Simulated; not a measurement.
# Te: stress in a strained cell

Te is deformed so: zz strain of +3 %. What stress and forces result, by LAPW, PAW and all-electron datasets made for the crystal?

Method: DFT LDA, scalar-relativistic.

### 1 The starting structure

The structure is monoclinic, space group C2/m (No. 12). Conventional cell: a = 8.468 Å, b = 4.742 Å, c = 3.959 Å, α = 90.00°, β = 91.89°, γ = 90.00°. Te (site symmetry m) is surrounded by 6 Te at 2.99 to 3.25 Å. Te (site symmetry 2/m) is surrounded by 6 Te at 2.99 to 3.10 Å.

Cell or atoms stand a little off a more symmetric structure (R-3m at a tolerance of 0.3 Å), so results at this geometry aren't those of that ideal crystal.

As a file:

```
Te
1.0
     4.23410   -2.37120    0.00000
     4.23410    2.37120    0.00000
    -0.13045    0.00000    3.95735
Te
3
Direct
  0.67600 0.67600 0.67500
  0.32400 0.32400 0.32500
  0.00000 0.00000 0.00000
```

Atoms are numbered in the order of the input: Te1, Te2, Te3.

### 2 After the deformation

Space group C2/m before, C2/m after.

### 3 Full-potential LAPW

input.yaml

```yaml
crystal:
  lattice:
    - [4.2341, -2.3712, 0.0]
    - [4.2341, 2.3712, 0.0]
    - [-0.13045, 0.0, 4.0760705]
  atoms:
    - { symbol: Te, position: [0.676, 0.676, 0.675] }
    - { symbol: Te, position: [0.324, 0.324, 0.325] }
    - { symbol: Te, position: [0.0, 0.0, 0.0] }
kpoints:
  mp_grid: { grid: [8, 8, 8] }
  band_path:
    path:
      - [0.0, 0.0, 0.0]
      - [-0.3284871857, 0.3284871857, 0.0]
      - [-0.6715128143, -0.3284871857, 0.0]
      - [-0.5, -0.5, 0.0]
      - [0.0, 0.0, 0.0]
      - [-0.5, -0.5, 0.5]
      - [-0.6767260334, -0.3232739666, 0.5]
      - [-0.3232739666, 0.3232739666, 0.5]
      - [0.0, 0.0, 0.5]
    npoints: 5
scf:
  occupations: { method: fermi_dirac, width: 0.05 }
hamiltonian:
  xc: lda
  pseudopotentials: { kind: all_electron, lapw: { basis_error: 0.001 } }
output:
  forces: true
  stress: true
  eigenvalues: true
```

Started as:

```sh
dft run input.yaml --threads 1 --pin off --max-ram 6144MiB --backend cpu --events-out ev --progress --plain --runs-dir out
```

What it wrote (excerpt; [...] marks lines left out):

```text
LAPW: plane waves up to 7.338 Å⁻¹, error target 1.0e-3 eV per atom; small_component_spin mean_spin; Te in spheres of 1.504 Å, 24 of its electrons in bands, Dirac shells []
[...]
Pseudopotentials: kind: all_electron
Pseudopotential: Te, LAPW, valence charge 24, Koelling and Harmon's equation, gaussian nucleus
Functional definition: SPW92
[...]
Crystal: 3 atoms, lattice volume = 81.847 Å³
Basis set: ecut = 205.1284639815188 eV, 553 PW (Γ), exchange–correlation at level 2
Bands: 44, of which v1, the nominal top of the filled ones, is band 36 counted from 1 (35 counted from 0)
Symmetry: 4 space group operations
Space group: C2/m (ITA 12), of the structure as read, at distance tolerance 4.3e-5 Å
k-points: 150 of 512
[...]
SCF iter   1: F=—  HF=-554195.117182 eV  |F-HF|=—  |Δ(HF+E_count)|=         —  Δρ=8.47e-3  dr2=3.33e-2  ethr=4.62e-5  ⟨swp⟩=3.0  Hψ=46640  notcnv=0
[...]
the basis was enlarged: its passes take 115.6 KiB over the memory plan, 1 of 1 planned eigensolver slots
[...]
SCF iter   9: F=-554195.103142 eV  HF=-554195.103142 eV  |F-HF|=3.84e-9  |Δ(HF+E_count)|=   1.05e-8  Δρ=3.37e-6  dr2=9.36e-9  ethr=2.29e-10  ⟨swp⟩=2.0  Hψ=19261  notcnv=0
[...]
NSCF: frozen V_eff on 41 k-points
SCF converged after 9 iterations
Free energy (F): -554195.103142 eV
[...]
E sigma→0 (E₀):  -554195.096184 eV
Entropy (-TS):   -0.013915 eV (-4.638 meV/atom)
Fermi energy:    14.293613 eV
[...]
--- Forces (eV/Å), atoms counted from 1 ---
  atom   1  Te    -0.34839260    -0.00000000    -0.20295061
  atom   2  Te     0.34839260     0.00000000     0.20295061
  atom   3  Te     0.00000000     0.00000000     0.00000000
[...]
--- Stress (GPa, compression-positive) ---
        2.584935       0.000000       0.811375
        0.000000       2.544890      -0.000000
        0.811375      -0.000000       4.197907
  P = ⅓ Tr σ = 3.1092 GPa (31.092 kbar)
--- Band table (eV; the first three rows and the last of 150) ---
[...]
```

Run time: 25 s. Hardware: 1 thread of AMD EPYC 9R45 (Zen 5), shared host; peak memory 0.79 GiB.

Read from it: pressure 3.11 GPa; no gap; largest force 0.403 eV/Å.

### 4 PAW with frozen cores

input.yaml

```yaml
crystal:
  lattice:
    - [4.2341, -2.3712, 0.0]
    - [4.2341, 2.3712, 0.0]
    - [-0.13045, 0.0, 4.0760705]
  atoms:
    - { symbol: Te, position: [0.676, 0.676, 0.675] }
    - { symbol: Te, position: [0.324, 0.324, 0.325] }
    - { symbol: Te, position: [0.0, 0.0, 0.0] }
kpoints:
  mp_grid: { grid: [8, 8, 8] }
scf:
  occupations: { method: fermi_dirac, width: 0.05 }
hamiltonian:
  xc: lda
  pseudopotentials: { kind: paw }
output:
  forces: true
  stress: true
  eigenvalues: true
  efg: { contact_densities: true }
```

Started as:

```sh
dft run input.yaml --threads 1 --pin off --max-ram 6144MiB --backend cpu --events-out ev --progress --plain --runs-dir out
```

What it wrote (excerpt; [...] marks lines left out):

```text
Te: output.efg is read without spin–orbit coupling, which moves field gradients at and beside such atoms by some per cent and up to a factor of two; PAW files take it under magnetization.noncollinear and magnetization.spin_orbit
[...]
Pseudopotentials: kind: paw
Pseudopotential: Te, paw, valence charge 16, recommended cutoff 420 eV (normal)
[... 1 set-up line as earlier in the session ...]
[...]
Crystal: 3 atoms, lattice volume = 81.847 Å³
Basis set: ecut = 420 eV, 1599 PW (Γ)
Bands: 29, of which v1, the nominal top of the filled ones, is band 24 counted from 1 (23 counted from 0)
[... 2 set-up lines as earlier in the session ...]
k-points: 150 of 512
[...]
SCF iter   1: F=—  HF=-20481.373836 eV  |F-HF|=—  |Δ(HF+E_count)|=         —  Δρ=5.02e-3  dr2=8.93e-3  ethr=1.77e-3  ⟨swp⟩=7.5  Hψ=20118  notcnv=0
[...]
  atom   1  Te    -0.34852120     0.00000000    -0.20281368
  atom   2  Te     0.34852120    -0.00000000     0.20281368
  atom   3  Te     0.00000000     0.00000000     0.00000000
[...]
--- Stress (GPa, compression-positive) ---
        2.546260       0.000000       0.810555
        0.000000       2.506492      -0.000000
        0.810555      -0.000000       4.180788
  P = ⅓ Tr σ = 3.0778 GPa (30.778 kbar)
--- PAW observables at the nuclei: V_zz in 10²¹ V/m², potentials from the cell's mean, atoms counted from 1 ---
  atom   1  Te V_zz =   -27.575467   η = 0.2060   by run symmetry: allowed
            electrostatic potential = -8650.666351 V   contact ρ = 1463013.847937 e/Å³
  atom   2  Te V_zz =   -27.575467   η = 0.2060   by run symmetry: allowed
            electrostatic potential = -8650.666351 V   contact ρ = 1463013.847937 e/Å³
  atom   3  Te V_zz =   -31.200671   η = 0.6841   by run symmetry: allowed
            electrostatic potential = -8650.627533 V   contact ρ = 1463016.461290 e/Å³
--- Band table (eV; the first three rows and the last of 150) ---
[...]
```

Run time: 5.4 s. Hardware: 1 thread of AMD EPYC 9R45 (Zen 5), shared host; peak memory 0.61 GiB.

Read from it: pressure 3.08 GPa; no gap; largest force 0.403 eV/Å; Vzz Te1 -27.58 (η = 0.21), Te3 -31.2 (η = 0.68) (10²¹ V/m²).

### 5 All-electron PAW on datasets made for the crystal

input.yaml, as its differences from that of step 4:

```diff
@@ -15,3 +15,3 @@
   xc: lda
-  pseudopotentials: { kind: paw }
+  pseudopotentials: { kind: all_electron, datasets: crystal }
 output:
```

Started as:

```sh
dft run input.yaml --threads 1 --pin off --max-ram 6144MiB --backend cpu --events-out ev --progress --plain --runs-dir out
```

What it wrote:

```text
hamiltonian.pseudopotentials.datasets: crystal makes datasets for this crystal and solves the spheres of its atoms anew in each pass: cutoff 160.0 eV, the density's 800.0 eV; for an error of 0.50 meV an atom under PBE, 1.5 meV for the cell; an energy difference from a run of another recipe may be off by several times the error for the cell, under r2SCAN by more, where some 0.1 meV an atom stays at smaller errors; Te in spheres of 1.376 Å, 6 of its electrons in bands, 10 on its site; only band paths and densities of states list, in semicore columns, the levels of the semicore shells that are solved separately: 4d of Te
Te: output.efg is read without spin–orbit coupling, which moves field gradients at and beside such atoms by some per cent and up to a factor of two; PAW files take it under magnetization.noncollinear and magnetization.spin_orbit
Engine: dft
[... 1 set-up line as earlier in the session ...]
Pseudopotential: Te, paw, valence charge 16, recommended cutoff 160 eV (normal), Koelling and Harmon's equation, gaussian nucleus
[... 1 set-up line as earlier in the session ...]
  exchange = slater_x
  correlation = pw_c
Crystal: 3 atoms, lattice volume = 81.847 Å³
Basis set: ecut = 160 eV, 375 PW (Γ)
Bands: 13, of which v1, the nominal top of the filled ones, is band 9 counted from 1 (8 counted from 0)
[... 2 set-up lines as earlier in the session ...]
k-points: 150 of 512
Non-local potential: Te, projectors of the file, l = 0: 1, l = 1: 1
PAW form: soft (Blöchl's): semilocal exchange-correlation on the pseudo side does not see the compensation charge
PAW one-centre angular grid: Te, 110 points (default); XC on its mesh's 1857 points in the sphere
Initial density: superposition of atomic densities (neutral atoms: chi_scale 0, normalization atom)
Initial wavefunctions: pseudopotential atomic-orbital guess
Functional: x = slater, c = lda
iter 1 solved again at ethr=3.78e-4 eV; its pass at ethr=1.00e-1 eV (dr2=6.81e-2 eV) is discarded
SCF iter   1: F=—  HF=-554195.140240 eV  |F-HF|=—  |Δ(HF+E_count)|=         —  Δρ=1.02e-2  dr2=5.32e-2  ethr=3.78e-4  ⟨swp⟩=6.9  Hψ=14242  notcnv=1
preconditioner: auto → Kerker (q_TF=auto, 2.120 Å⁻¹)  [metal: Δε(μ)=0.014 eV  Ē_g=8.434 eV  σ=0.050 eV  W_gap=0.07  n_scr=10 (ndim 8)  ℏωp=17.4 eV  f_vac=0.000  D(μ)=1.68/eV (n_scr^D=8)]
SCF iter   2: F=—  HF=-554195.115154 eV  |F-HF|=—  |Δ(HF+E_count)|=   2.51e-2  Δρ=6.00e-3  dr2=1.84e-2  ethr=2.96e-4  ⟨swp⟩=2.4  Hψ=3870  notcnv=0  defer=32
iter 3 solved again at ethr=2.79e-6 eV; its pass at ethr=1.02e-4 eV (dr2=5.02e-4 eV) is discarded
SCF iter   3: F=—  HF=-554195.103983 eV  |F-HF|=—  |Δ(HF+E_count)|=   1.12e-2  Δρ=9.17e-4  dr2=4.96e-4  ethr=2.79e-6  ⟨swp⟩=2.2  Hψ=9113  notcnv=0  defer=19
SCF iter   4: F=—  HF=-554195.103883 eV  |F-HF|=—  |Δ(HF+E_count)|=   9.94e-5  Δρ=3.91e-4  dr2=9.52e-5  ethr=2.76e-6  ⟨swp⟩=2.1  Hψ=3405  notcnv=0  defer=10
SCF iter   5: F=—  HF=-554195.103872 eV  |F-HF|=—  |Δ(HF+E_count)|=   1.09e-5  Δρ=3.64e-5  dr2=1.20e-6  ethr=5.29e-7  ⟨swp⟩=2.1  Hψ=3389  notcnv=0  defer=8
SCF iter   6: F=—  HF=-554195.103872 eV  |F-HF|=—  |Δ(HF+E_count)|=   4.66e-8  Δρ=1.08e-5  dr2=1.00e-7  ethr=6.64e-9  ⟨swp⟩=3.1  Hψ=3908  notcnv=0  defer=3
SCF iter   7: F=-554195.103872 eV  HF=-554195.103872 eV  |F-HF|=8.85e-9  |Δ(HF+E_count)|=   5.11e-8  Δρ=3.79e-6  dr2=1.44e-8  ethr=5.57e-10  ⟨swp⟩=3.0  Hψ=3827  notcnv=0  defer=1
SCF 1 converged in 7 iterations: F = -554195.103876 eV  dr2 = 1.44e-8
  Residual-converged pass: ⟨swp⟩=3.1  Hψ=4343  notcnv=0  max |occ|·‖R‖ = 6.4e-6 eV (tolerance 6.5e-6 eV)  dr2=1.46e-8  dr2_onsite=5.93e-9  max |Δocc| = 5.0e-9
SCF converged after 7 iterations
Free energy (F): -554195.103876 eV
Harris-Foulkes:  -554195.103876 eV  (|F-HF|=8.85e-9)
Internal energy: -554195.089961 eV  (E = F + TS)
E sigma→0 (E₀):  -554195.096919 eV
Entropy (-TS):   -0.013915 eV (-4.638 meV/atom)
Past the cutoff: the bands carry plane waves up to 1.75 times it, of which those up to 1.5 times it add -0.000197 eV an atom, each by itself; the spheres take 0.000077 eV an atom off the energy for waves past 1.75 times it
By the cutoff:   a pressure is off by up to 0.005 GPa (1.2 times the spheres' own share and the shells' term, over an atom's volume, and 0.004 GPa: a bound that held against runs at twice the plane waves)
Past the cutoffs: a stress includes 0.0019 GPa for waves and charges beyond them, in addition to the slope of what the spheres take
In the spheres:  the bands' charges fall short by 6.5e-7 e at most (sound up to 1e-3), those of shells solved beside the bands by 3.3e-7 e (sound up to 5e-4)
Fermi energy:    14.293636 eV
--- Per-component energies (eV) ---
  The terms above E_closure are by the made datasets' own strengths, without shells solved beside the bands.
--- Forces (eV/Å), atoms counted from 1 ---
  atom   1  Te    -0.34837140     0.00000000    -0.20292971
  atom   2  Te     0.34837140    -0.00000000     0.20292971
  atom   3  Te     0.00000000     0.00000000    -0.00000000
  max |Σ_I F_I| component: 5.55e-17 eV/Å
--- Stress (GPa, compression-positive) ---
        2.582065       0.000000       0.811271
        0.000000       2.541781      -0.000000
        0.811271      -0.000000       4.194270
  P = ⅓ Tr σ = 3.1060 GPa (31.060 kbar)
  It holds what live shells' own plane waves past their cutoff add
--- PAW observables at the nuclei: V_zz in 10²¹ V/m², potentials from the cell's mean, atoms counted from 1 ---
  atom   1  Te V_zz =   -27.637405   η = 0.2063   by run symmetry: allowed
            electrostatic potential = -8646.468751 V   contact ρ = 1462818.902211 e/Å³
  atom   2  Te V_zz =   -27.637405   η = 0.2063   by run symmetry: allowed
            electrostatic potential = -8646.468751 V   contact ρ = 1462818.902211 e/Å³
  atom   3  Te V_zz =   -31.265851   η = 0.6814   by run symmetry: allowed
            electrostatic potential = -8646.428852 V   contact ρ = 1462821.510952 e/Å³
--- Band table (eV; the first three rows and the last of 150) ---
  k-point 0: bands = ["-0.3639", "4.5806", "4.6350", "9.7883", "10.0734", "10.5581", "10.5772", "12.0360", "12.3422", "15.6620", "16.9528", "17.2833", "19.9367"]
  k-point 1: bands = ["-0.2468", "3.9441", "5.1434", "9.8318", "10.1440", "10.6992", "10.7048", "11.4198", "12.9541", "15.0877", "16.3183", "16.6433", "19.1674"]
  k-point 2: bands = ["0.0992", "3.1414", "5.5809", "9.9447", "10.3212", "10.9873", "11.0930", "11.2018", "13.0954", "13.9100", "15.0675", "15.3857", "18.4474"]
  k-point 149: bands = ["2.2116", "2.7097", "3.0386", "7.5556", "10.3803", "10.4228", "10.5188", "10.6833", "15.9041", "15.9295", "16.4644", "16.9312", "21.2773"]
  guard bands above this table: 0 of the run's 13 bands, where the rule asks 2: the bands that hold charge and the lowest empty level above them stay in the table. A level can be missing at the table's top as with no guard band: raise scf.n_extra_bands
```

It took 5.4 s on 1 thread of AMD EPYC 9R45 (Zen 5), shared host; peak memory 0.58 GiB.

Read from it: pressure 3.11 GPa; no gap; largest force 0.403 eV/Å; Vzz Te1 -27.64 (η = 0.21), Te3 -31.3 (η = 0.68) (10²¹ V/m²).

### 6 Stress and forces compared

Stress (GPa, compression positive):

| method | xx | yy | zz | yz | xz | xy |
| --- | --- | --- | --- | --- | --- | --- |
| LAPW | 2.58 | 2.54 | 4.20 | 0.00 | 0.81 | 0.00 |
| PAW | 2.55 | 2.51 | 4.18 | 0.00 | 0.81 | 0.00 |
| crystal datasets | 2.58 | 2.54 | 4.19 | 0.00 | 0.81 | 0.00 |

Forces (eV/Å):

| atom | LAPW x | LAPW y | LAPW z | PAW x | PAW y | PAW z | crystal datasets x | crystal datasets y | crystal datasets z |
| --- | --- | --- | --- | --- | --- | --- | --- | --- | --- |
| Te1 | -0.348 | 0.000 | -0.203 | -0.349 | 0.000 | -0.203 | -0.348 | 0.000 | -0.203 |
| Te2 | 0.348 | 0.000 | 0.203 | 0.349 | 0.000 | 0.203 | 0.348 | 0.000 | 0.203 |
| Te3 | 0.000 | 0.000 | 0.000 | 0.000 | 0.000 | 0.000 | 0.000 | 0.000 | 0.000 |

| method | pressure (GPa) | largest force (eV/Å) | Vzz Te1 (10²¹ V/m²) | Vzz Te3 (10²¹ V/m²) | SCF cycles, all passes |
| --- | --- | --- | --- | --- | --- |
| LAPW | 3.11 | 0.403 | – | – | 9 |
| PAW | 3.08 | 0.403 | -27.58 | -31.20 | 8 |
| crystal datasets | 3.11 | 0.403 | -27.64 | -31.27 | 7 |

### 7 Results

```
                                 quantity                                           value
                                 pressure  LAPW 3.11, PAW 3.08, crystal datasets 3.11 GPa
largest shear or deviatoric stress (LAPW)                                        1.09 GPa
```

What this shows: The largest part of the stress beyond the pressure is 1.09 GPa in size, in the zz component; the atoms are carried along and not relaxed. No run of the undeformed cell stands beside it, so the pressure holds what the given cell had before the change. PAW: stress within 0.04 GPa of LAPW, forces within 1 meV/Å. Crystal datasets: stress within 0.01 GPa of LAPW, forces within 1 meV/Å. Spin-orbit coupling is left out, though the cell holds Te; in elements this heavy it can shift bands and gaps by tenths of an eV.
